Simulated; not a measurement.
# TiGeSe4: properties of a relaxed candidate, part 3 of 3

The task, for TiGeSe4: compute bands, density of states and charges, tighten the relaxation and test it by its phonons.

DFT PBE, scalar-relativistic, plane waves, PAW. Earlier steps stand in the parts before.

## (5) Phonon dispersion

input.yaml reads:

```yaml
crystal:
  lattice:
    - [3.5868517935, 0.0, 0.0]
    - [-1.7934258968, 3.1063047727, 0.0]
    - [0.0, 0.0, 13.660525963]
  atoms:
    - { symbol: Ti, position: [0.0, 0.0, 0.0] }
    - { symbol: Ge, position: [0.0, 0.0, 0.5] }
    - { symbol: Se, position: [0.6666666667, 0.3333333333, 0.8878616612] }
    - { symbol: Se, position: [0.6666666667, 0.3333333333, 0.3877085519] }
    - { symbol: Se, position: [0.3333333333, 0.6666666667, 0.6122914481] }
    - { symbol: Se, position: [0.3333333333, 0.6666666667, 0.1121383388] }
basis:
  ecutwfc: 420
kpoints:
  mp_grid: { grid: [12, 12, 4] }
hamiltonian:
  xc: pbe
scf:
  occupations: { method: fermi_dirac, width: 0.15 }
output:
  eigenvalues: true
phonons:
  method: dfpt
  eigenvectors: true
  qmesh: [2, 2, 1]
  temperatures: { t_max: 1000, t_step: 100 }
  qpath:
    path:
      - [[0.0, 0.0, 0.0], [0.5, 0.0, 0.0], [0.33333333, 0.33333333, 0.0], [0.0, 0.0, 0.0], [0.0, 0.0, 0.5], [0.5, 0.0, 0.5], [0.33333333, 0.33333333, 0.5], [0.0, 0.0, 0.5]]
      - [[0.5, 0.0, 0.5], [0.5, 0.0, 0.0]]
      - [[0.33333333, 0.33333333, 0.5], [0.33333333, 0.33333333, 0.0]]
    npoints: 8
```

Command:

```sh
$ dft run input.yaml --threads 1 --pin off --max-ram 2560MiB --backend cpu --events-out ev --progress --plain --runs-dir out
```

The log of the run:

```text
Warning: RAYON_NUM_THREADS=1 ignored (pool sized by the plan → 1); use --threads N
band count auto-derived: 55 (N_el = 90.0; filled up to band 45; 54 by the electrons, moments and atoms)
Engine: dft, x86_64-unknown-linux-gnu
Pseudopotentials: kind: paw
Pseudopotential: Ti, paw, valence charge 12, recommended cutoff 420 eV (normal), Ti.paw
Pseudopotential: Ge, paw, valence charge 14, recommended cutoff 420 eV (normal), Ge.paw
Pseudopotential: Se, paw, valence charge 16, recommended cutoff 420 eV (normal), Se.paw
Functional definition: PBE
  parameter kappa = 0.804
  parameter beta = 0.06672455060314922
  exchange = pbe_x(kappa = kappa, mu = beta*pi^2/3)
  correlation = pbe_c(beta = beta)
Crystal: 6 atoms, lattice volume = 152.204 Å³
Basis set: ecut = 420 eV, 2931 PW (Γ), exchange–correlation on 48×48×192 points (8 copies of the dense FFT grid, shifted against one another)
Bands: 55, of which v1, the nominal top of the filled ones, is band 45 counted from 1 (44 counted from 0)
Symmetry: 12 space group operations
k-points: 69 of 576
Non-local potential: Ti, projectors of the file, l = 0: 3, l = 1: 2, l = 2: 3, l = 3: 1
Non-local potential: Ge, projectors of the file, l = 0: 2, l = 1: 2, l = 2: 3, l = 3: 1
Non-local potential: Se, projectors of the file, l = 0: 2, l = 1: 2, l = 2: 3, l = 3: 1
PAW form: soft (Blöchl's): semilocal exchange-correlation on the pseudo side does not see the compensation charge
PAW one-centre angular grid: Ti, 590 points (default); XC on 64 Gauss nodes
PAW one-centre angular grid: Ge, 590 points (default); XC on 64 Gauss nodes
PAW one-centre angular grid: Se, 590 points (default); XC on 64 Gauss nodes
Initial density: superposition of atomic densities (neutral atoms: chi_scale 0, normalization atom), corrected by the library's trained network
Initial wavefunctions: pseudopotential atomic-orbital guess
Functional: x = pbe(κ = 0.804, μ = 0.2195149727645171), c = pbe(β = 0.06672455060314922)
SCF iter   1: F=—  HF=-28674.777811 eV  |F-HF|=—  |Δ(HF+E_count)|=         —  Δρ=2.48e-3  dr2=2.41e-2  ethr=1.77e-3  ⟨swp⟩=5.8  Hψ=14102  notcnv=0
preconditioner: auto → LDOS  [metal: Δε(μ)=0.168 eV  Ē_g=8.495 eV  σ=0.150 eV  W_gap=0.26  n_scr=52 (ndim 8)  ℏωp=17.0 eV  f_vac=0.173  D(μ)=1.57/eV (n_scr^D=4)  β→1.0]
SCF iter   2: F=—  HF=-28674.783526 eV  |F-HF|=—  |Δ(HF+E_count)|=   5.72e-3  Δρ=3.90e-3  dr2=6.09e-2  ethr=2.67e-5  ⟨swp⟩=2.0  Hψ=5522  notcnv=0
SCF iter   3: F=—  HF=-28674.776456 eV  |F-HF|=—  |Δ(HF+E_count)|=   7.07e-3  Δρ=8.50e-4  dr2=2.64e-3  ethr=2.67e-5  ⟨swp⟩=2.0  Hψ=4612  notcnv=0
SCF iter   4: F=—  HF=-28674.776212 eV  |F-HF|=—  |Δ(HF+E_count)|=   2.43e-4  Δρ=1.24e-4  dr2=7.98e-5  ethr=2.93e-6  ⟨swp⟩=1.4  Hψ=3933  notcnv=0
SCF iter   5: F=—  HF=-28674.776196 eV  |F-HF|=—  |Δ(HF+E_count)|=   1.66e-5  Δρ=2.94e-5  dr2=1.41e-6  ethr=8.87e-8  ⟨swp⟩=2.0  Hψ=4796  notcnv=0
SCF iter   6: F=—  HF=-28674.776197 eV  |F-HF|=—  |Δ(HF+E_count)|=   1.32e-6  Δρ=1.06e-5  dr2=2.02e-7  ethr=1.57e-9  ⟨swp⟩=2.0  Hψ=5912  notcnv=0
SCF iter   7: F=—  HF=-28674.776197 eV  |F-HF|=—  |Δ(HF+E_count)|=   9.68e-9  Δρ=2.55e-6  dr2=2.74e-8  ethr=2.24e-10  ⟨swp⟩=2.0  Hψ=5442  notcnv=0
SCF iter   8: F=—  HF=-28674.776197 eV  |F-HF|=—  |Δ(HF+E_count)|=   7.52e-9  Δρ=5.78e-7  dr2=9.58e-10  ethr=3.05e-11  ⟨swp⟩=2.0  Hψ=4560  notcnv=0
SCF iter   9: F=—  HF=-28674.776197 eV  |F-HF|=—  |Δ(HF+E_count)|=  5.28e-10  Δρ=1.28e-7  dr2=3.57e-11  ethr=1.06e-12  ⟨swp⟩=2.1  Hψ=5098  notcnv=0
SCF iter  10: F=-28674.776197 eV  HF=-28674.776197 eV  |F-HF|=1.46e-11  |Δ(HF+E_count)|=    0.00e0  Δρ=3.38e-8  dr2=1.73e-12  ethr=1.00e-12  ⟨swp⟩=5.2  Hψ=16575  notcnv=0
the search or the solves at the SCF's close seem to have found levels that the self-consistency loop had missed (the run counts 1). By its estimate they hold under 1e-12 electrons; where the run keeps them, the occupations were computed again with them
SCF 1 converged in 10 iterations: F = -28674.776197 eV  dr2 = 1.73e-12
phonons: the bands overlap, so this run is a metal and interpolates without the dipole-dipole term. If the crystal is really an insulator or semiconductor, its LO-TO splitting is missing
NSCF: frozen V_eff on 69 k-points
WARN: eigensolver did not converge (k=60): 1 band(s) unlocked after 20 sweeps at ethr=1.48e-12 eV (storage-precision floor; scheduled 1.00e-12 eV) (lowest unlocked band 54, counted from 0; max residual 3.33e-6 eV among the unlocked bands, 3.33e-6 eV over every band; other slots of this pass that fall short are told together in one closing line; warning suppressed until the next SCF loop or pass starts)
NSCF: frozen V_eff on 164 k-points
DFPT response loops at q = (0, 0, 0) (fractional): preconditioner auto → none (partly filled bands, converged f_vac=0.174); β = 0.50; Broyden in place of MSR1
the response loops of the zone centre start from zero, take more passes and end by a threshold: the memory limit or budget leaves too little room for the subspace of the ground state's own states beside the solves, or none could be made (phonons.method)
NSCF: frozen V_eff on 328 k-points
NSCF: frozen V_eff on 328 k-points
DFPT response loops at q = (0, -0.5, 0) (fractional): mixed as the last ones told, above
phonons.qmesh, q = [0.0000, -0.5000, 0.0000]: its response loops start from zero, take more passes and end by a threshold: the memory limit or budget leaves too little room for the subspace of the ground state's own states beside the solves, or none could be made (phonons.method)
```

Wall time 36 min (1 thread of Intel Xeon 6975P-C (Granite Rapids), shared host).

Time ran out before the run ended; nothing from it is used below.

## (6) Zone-centre modes

Changes to input.yaml since step 5:

```diff
@@ -25,9 +25 @@
   eigenvectors: true
-  qmesh: [2, 2, 1]
-  temperatures: { t_max: 1000, t_step: 100 }
-  qpath:
-    path:
-      - [[0.0, 0.0, 0.0], [0.5, 0.0, 0.0], [0.33333333, 0.33333333, 0.0], [0.0, 0.0, 0.0], [0.0, 0.0, 0.5], [0.5, 0.0, 0.5], [0.33333333, 0.33333333, 0.5], [0.0, 0.0, 0.5]]
-      - [[0.5, 0.0, 0.5], [0.5, 0.0, 0.0]]
-      - [[0.33333333, 0.33333333, 0.5], [0.33333333, 0.33333333, 0.0]]
-    npoints: 8
```

Command:

```sh
$ dft run input.yaml --threads 1 --pin off --max-ram 2560MiB --backend cpu --events-out ev --progress --plain --runs-dir out
```

The log of the run:

```text
Warning: RAYON_NUM_THREADS=1 ignored (pool sized by the plan → 1); use --threads N
band count auto-derived: 55 (N_el = 90.0; filled up to band 45; 54 by the electrons, moments and atoms)
[... 10 set-up lines as earlier in the session ...]
Crystal: 6 atoms, lattice volume = 152.204 Å³
Basis set: ecut = 420 eV, 2931 PW (Γ), exchange–correlation on 48×48×192 points (8 copies of the dense FFT grid, shifted against one another)
Bands: 55, of which v1, the nominal top of the filled ones, is band 45 counted from 1 (44 counted from 0)
[... 1 set-up line as earlier in the session ...]
k-points: 164 of 576 (irreducible under 2 space group operations, time reversal used)
[... 10 set-up lines as earlier in the session ...]
SCF iter   1: F=—  HF=-28674.777809 eV  |F-HF|=—  |Δ(HF+E_count)|=         —  Δρ=2.48e-3  dr2=2.40e-2  ethr=1.77e-3  ⟨swp⟩=5.9  Hψ=33571  notcnv=0
preconditioner: auto → LDOS  [metal: Δε(μ)=0.168 eV  Ē_g=8.495 eV  σ=0.150 eV  W_gap=0.26  n_scr=52 (ndim 8)  ℏωp=17.0 eV  f_vac=0.173  D(μ)=1.57/eV (n_scr^D=4)  β→1.0]
SCF iter   2: F=—  HF=-28674.783514 eV  |F-HF|=—  |Δ(HF+E_count)|=   5.70e-3  Δρ=3.90e-3  dr2=6.07e-2  ethr=2.67e-5  ⟨swp⟩=2.0  Hψ=13086  notcnv=0
SCF iter   3: F=—  HF=-28674.776457 eV  |F-HF|=—  |Δ(HF+E_count)|=   7.06e-3  Δρ=8.50e-4  dr2=2.65e-3  ethr=2.67e-5  ⟨swp⟩=2.0  Hψ=10923  notcnv=0
SCF iter   4: F=—  HF=-28674.776214 eV  |F-HF|=—  |Δ(HF+E_count)|=   2.43e-4  Δρ=1.24e-4  dr2=8.01e-5  ethr=2.94e-6  ⟨swp⟩=1.4  Hψ=9342  notcnv=0
SCF iter   5: F=—  HF=-28674.776198 eV  |F-HF|=—  |Δ(HF+E_count)|=   1.56e-5  Δρ=2.95e-5  dr2=1.42e-6  ethr=8.90e-8  ⟨swp⟩=2.0  Hψ=11413  notcnv=0
SCF iter   6: F=—  HF=-28674.776197 eV  |F-HF|=—  |Δ(HF+E_count)|=   1.53e-6  Δρ=1.06e-5  dr2=2.03e-7  ethr=1.58e-9  ⟨swp⟩=2.0  Hψ=13948  notcnv=0
SCF iter   7: F=—  HF=-28674.776197 eV  |F-HF|=—  |Δ(HF+E_count)|=   9.62e-9  Δρ=2.55e-6  dr2=2.75e-8  ethr=2.25e-10  ⟨swp⟩=2.0  Hψ=12960  notcnv=0
SCF iter   8: F=—  HF=-28674.776197 eV  |F-HF|=—  |Δ(HF+E_count)|=   7.48e-9  Δρ=5.77e-7  dr2=9.51e-10  ethr=3.06e-11  ⟨swp⟩=2.0  Hψ=10839  notcnv=0
SCF iter   9: F=—  HF=-28674.776197 eV  |F-HF|=—  |Δ(HF+E_count)|=  5.38e-10  Δρ=1.28e-7  dr2=3.52e-11  ethr=1.06e-12  ⟨swp⟩=2.0  Hψ=11953  notcnv=0
SCF iter  10: F=-28674.776197 eV  HF=-28674.776197 eV  |F-HF|=7.28e-12  |Δ(HF+E_count)|=    0.00e0  Δρ=3.38e-8  dr2=1.75e-12  ethr=1.00e-12  ⟨swp⟩=5.2  Hψ=39433  notcnv=0
the search or the solves at the SCF's close seem to have found levels that the self-consistency loop had missed (the run counts 2). By its estimate they hold under 1e-12 electrons; where the run keeps them, the occupations were computed again with them
SCF 1 converged in 10 iterations: F = -28674.776197 eV  dr2 = 1.75e-12
DFPT response loops at Γ: preconditioner auto → none (partly filled bands, converged f_vac=0.174); β = 0.50; Broyden in place of MSR1
the response loops of the zone centre start from zero, take more passes and end by a threshold: the memory limit or budget leaves too little room for the subspace of the ground state's own states beside the solves, or none could be made (phonons.method)
```

Wall time 12 min (1 thread of Intel Xeon 6975P-C (Granite Rapids), shared host).

Time ran out before the run ended; nothing from it is used below.

## (7) Outcome

This closing draws on all 3 parts.

| quantity | value |
| --- | --- |
| gap | none (metal) |
| states at the Fermi level | 0.85 per eV per cell |
| Bader charges | Ti +1.61, Ge +0.95, Se -0.81 to -0.47 e |

There is no gap at this level. Of the projected weight within 0.25 eV of the Fermi level, the largest part is Se 4p (63 %) and Ti 3d (28 %). Bader charges reach 1.6 e, so charge transfer in this metal is strong. Layers here are held mostly by dispersion, which this level lacks, so their spacing and the stiffness across them are unreliable there.
